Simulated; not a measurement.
# C2H9AlO: a spread of methods and bases, part 2 of 2

Gaussian basis; the settings change from run to run.

### Step 9. r2SCANh/ANO-RCC-VTZP

Set apart from the defaults: multiplicity 3, restricted open-shell orbitals, relativity set to none.

File in.yaml:

```yaml
crystal:
  periodic: [false, false, false]
  atoms:
    - {symbol: C, position_ang: [-1.153048, 1.332657, -0.791825]}
    - {symbol: Al, position_ang: [-0.450910, -0.346814, -0.057467]}
    - {symbol: C, position_ang: [1.322756, -0.979841, -0.651969]}
    - {symbol: O, position_ang: [0.079012, 0.153951, 1.856749]}
    - {symbol: H, position_ang: [-1.520006, 1.190408, -1.814545]}
    - {symbol: H, position_ang: [-1.993216, 1.722815, -0.208619]}
    - {symbol: H, position_ang: [-0.390352, 2.117173, -0.837100]}
    - {symbol: H, position_ang: [-1.513642, -1.461263, 0.422014]}
    - {symbol: H, position_ang: [1.281227, -1.323914, -1.691485]}
    - {symbol: H, position_ang: [1.702151, -1.825749, -0.067464]}
    - {symbol: H, position_ang: [2.082766, -0.189432, -0.627782]}
    - {symbol: H, position_ang: [-0.435830, -0.386406, 2.466792]}
    - {symbol: H, position_ang: [1.009691, -0.038183, 2.017401]}
basis:
  gaussian: {orbitals: ANO-RCC-VTZP}
magnetization: {spin_polarized: false, initial_magnetization: 2}
hamiltonian: {xc: {name: r2SCANh}, pseudopotentials: {relativity: none}}
output: {forces: true}
```

Command:

```
dft run in.yaml --threads 2 --pin off --events-out ev --progress --plain --max-ram 32768MiB --backend cpu
```

The log of the run, shortened:

```text
Functional definition: r2SCANh
  name "r2SCANh"
  cite "Bursch, Neugebauer, Ehlert & Grimme, J. Chem. Phys. 156, 134105 (2022) doi:10.1063/5.0086040"
  cite "Furness, Kaplan, Ning, Perdew & Sun, J. Phys. Chem. Lett. 11, 8208 (2020) doi:10.1021/acs.jpclett.0c02405"
  cite "Furness, Kaplan, Ning, Perdew & Sun, J. Phys. Chem. Lett. 11, 9248 (2020) doi:10.1021/acs.jpclett.0c03077"
  parent r2scan
[...]
1540 factors; their error is unknown
[...]
mean field -10856.53659589 eV, -398.9703610742 hartree, gradient 2.0e-5 eV, S^2 2.000000; 12 other end points of the search recorded, 0 dependent functions left out
[...]
reference -10856.53663425 eV, -398.9703624839 hartree; 22, 20 occupied and 228, 230 virtual orbitals, 1540 factors
WARN: the results are in doubt because the basis set is contracted for relativity, which is off
Total energy: -10856.53663425 eV, -398.9703624839 hartree
[...]
Atom 3 at     0.079012     0.153951     1.856749 Å, force    -0.960513     0.759906    -2.542662 eV/Å
Atom 4 at    -1.520006     1.190408    -1.814545 Å, force     0.171940    -0.493742     0.092278 eV/Å
Atom 5 at    -1.993216     1.722815    -0.208619 Å, force     0.235981    -0.661991     0.432978 eV/Å
Atom 6 at    -0.390352     2.117173    -0.837100 Å, force     0.316519    -0.563440     0.330123 eV/Å
Atom 7 at    -1.513642    -1.461263     0.422014 Å, force    -0.471410     0.269608    -0.349638 eV/Å
Atom 8 at     1.281227    -1.323914    -1.691485 Å, force    -0.278075     0.123140    -0.082491 eV/Å
Atom 9 at     1.702151    -1.825749    -0.067464 Å, force    -0.576818     0.234130     0.430428 eV/Å
Atom 10 at     2.082766    -0.189432    -0.627782 Å, force    -0.223648    -0.163016     0.102673 eV/Å
Atom 11 at    -0.435830    -0.386406     2.466792 Å, force    -0.774064    -0.776239     1.219755 eV/Å
Atom 12 at     1.009691    -0.038183     2.017401 Å, force     1.512849    -0.169966     0.557195 eV/Å
Dipole moment:    -0.216863     0.329075    -1.334722 e Å
In doubt: the basis set is contracted for relativity, which is off
```

Run time: 3.2 min. Hardware: 2 threads of AMD EPYC 7R13, shared host; peak memory 1.7 GiB.

Largest force 3.110 eV/Å, dipole 6.68 D. The log holds a warning on this run.

### Step 10. B97M-V/def2-TZVPD

Set apart from the defaults: atoms shaken by 0.03 Å, a grid of angular degree 23.

File in.yaml:

```yaml
crystal:
  periodic: [false, false, false]
  atoms:
    - {symbol: C, position_ang: [-1.169606, 1.345292, -0.772241]}
    - {symbol: Al, position_ang: [-0.455033, -0.358372, -0.038832]}
    - {symbol: C, position_ang: [1.347393, -0.996017, -0.660656]}
    - {symbol: O, position_ang: [0.085624, 0.204932, 1.840116]}
    - {symbol: H, position_ang: [-1.485374, 1.201661, -1.866638]}
    - {symbol: H, position_ang: [-2.016391, 1.677645, -0.247143]}
    - {symbol: H, position_ang: [-0.400583, 2.137764, -0.826538]}
    - {symbol: H, position_ang: [-1.516593, -1.458863, 0.467515]}
    - {symbol: H, position_ang: [1.254609, -1.351725, -1.652983]}
    - {symbol: H, position_ang: [1.695039, -1.806467, -0.059066]}
    - {symbol: H, position_ang: [2.052802, -0.177278, -0.593350]}
    - {symbol: H, position_ang: [-0.417004, -0.396835, 2.457064]}
    - {symbol: H, position_ang: [1.018126, -0.004904, 1.983881]}
basis:
  gaussian: {orbitals: def2-TZVPD, final_grid: {core_spheres: 8, valence_spheres: 7, degree: 23}}
hamiltonian: {xc: {name: B97M-V}}
```

Same command.

The log of the run, shortened:

```text
Functional definition: B97M-V
  name "B97M-V"
  cite "Mardirossian & Head-Gordon, J. Chem. Phys. 142, 074111 (2015) doi:10.1063/1.4907719"
  cite "Becke, J. Chem. Phys. 107, 8554 (1997) doi:10.1063/1.475007"
  cite "Vydrov & Van Voorhis, J. Chem. Phys. 133, 244103 (2010) doi:10.1063/1.3521275"
  # Of w^i u^j: cxij and so on, Table III.
[...]
  gx(w, u) = cx00 + cx01*u + cx02*u^2 + (cx10 + cx11*u)*w
  gss(w, u) = css00 + css02*u^2 + css10*w + (css32*w^3 + css42*w^4)*u^2
  gos(w, u) = cos00 + cos01*u + cos03*u^3 + cos10*w + cos32*w^3*u^2
[...]
      + integral(e_c_pw_mod_opposite_spin*gos(b97_w_opposite, b97_u_opposite)) + vv10(b, c)
1255 factors; their error is unknown
[...]
mean field -10865.38450754 eV, -399.2955158300 hartree, gradient 2.0e-5 eV, S^2 0.000000; 0 other end points of the search recorded, 0 dependent functions left out
reference -10865.38460788 eV, -399.2955195175 hartree; 21, 21 occupied and 217, 217 virtual orbitals, 1255 factors
Total energy: -10865.38460788 eV, -399.2955195175 hartree
```

It took 6.5 s on 2 threads of AMD EPYC 7R13, shared host; peak memory 0.32 GiB.

### Step 11. The runs in one table

```
               level  charge  multiplicity  geometry  functions  energy (eV)     time
  B3LYP5/aug-pcseg-2       0             1   relaxed        395   -10864.684     19 s
     CAM-B3LYP/6-31G       0             1    shaken         58   -10856.765    2.1 s
  SPW92/ANO-RCC-VTZP       0             1   relaxed        250   -10816.713    6.5 s
  wB97X-V/def2-TZVPP       0             1    scaled        261   -10855.569    8.5 s
r2SCANh/x2c-TZVPPall       1             2   relaxed        261   -10869.544     32 s
   wB97M-V/def2-TZVP       0             1   relaxed        184   -10864.785     11 s
CAM-B3LYP/def2-TZVPD       1             2    scaled        238   -10847.447     25 s
r2SCANh/ANO-RCC-VTZP       0             3   relaxed        250   -10856.537  3.2 min
   B97M-V/def2-TZVPD       0             1    shaken        238   -10865.385    6.5 s
```

### Step 12. Results

The summary covers parts 1 to 2.

```
                                         quantity                          value
                                             runs                              9
                                         quickest         CAM-B3LYP/6-31G, 2.1 s
                                          slowest  r2SCANh/ANO-RCC-VTZP, 3.2 min
spread of total energies, same state and geometry                        48.1 eV
                  dipole, same state and geometry                 3.87 to 4.10 D
```

r2SCANh/ANO-RCC-VTZP took 93 times as long as CAM-B3LYP/6-31G. The jobs differ in tasks and options as well as level. The totals spread over 48 eV; they can't be compared across methods or bases. Some of these runs are scalar-relativistic and others not, which shifts the totals of all-electron atoms past neon by eV; core potentials, where a basis has them, take the core out of the total altogether. At the PBE0-D4/def2-TZVP geometry and in the same state, runs without warnings or point charges leave forces up to 0.75 eV/Å (SPW92/ANO-RCC-VTZP), against 16.8 eV/Å where the atoms were moved. At that geometry and state the dipole changes by 6 % between the lowest and highest value.
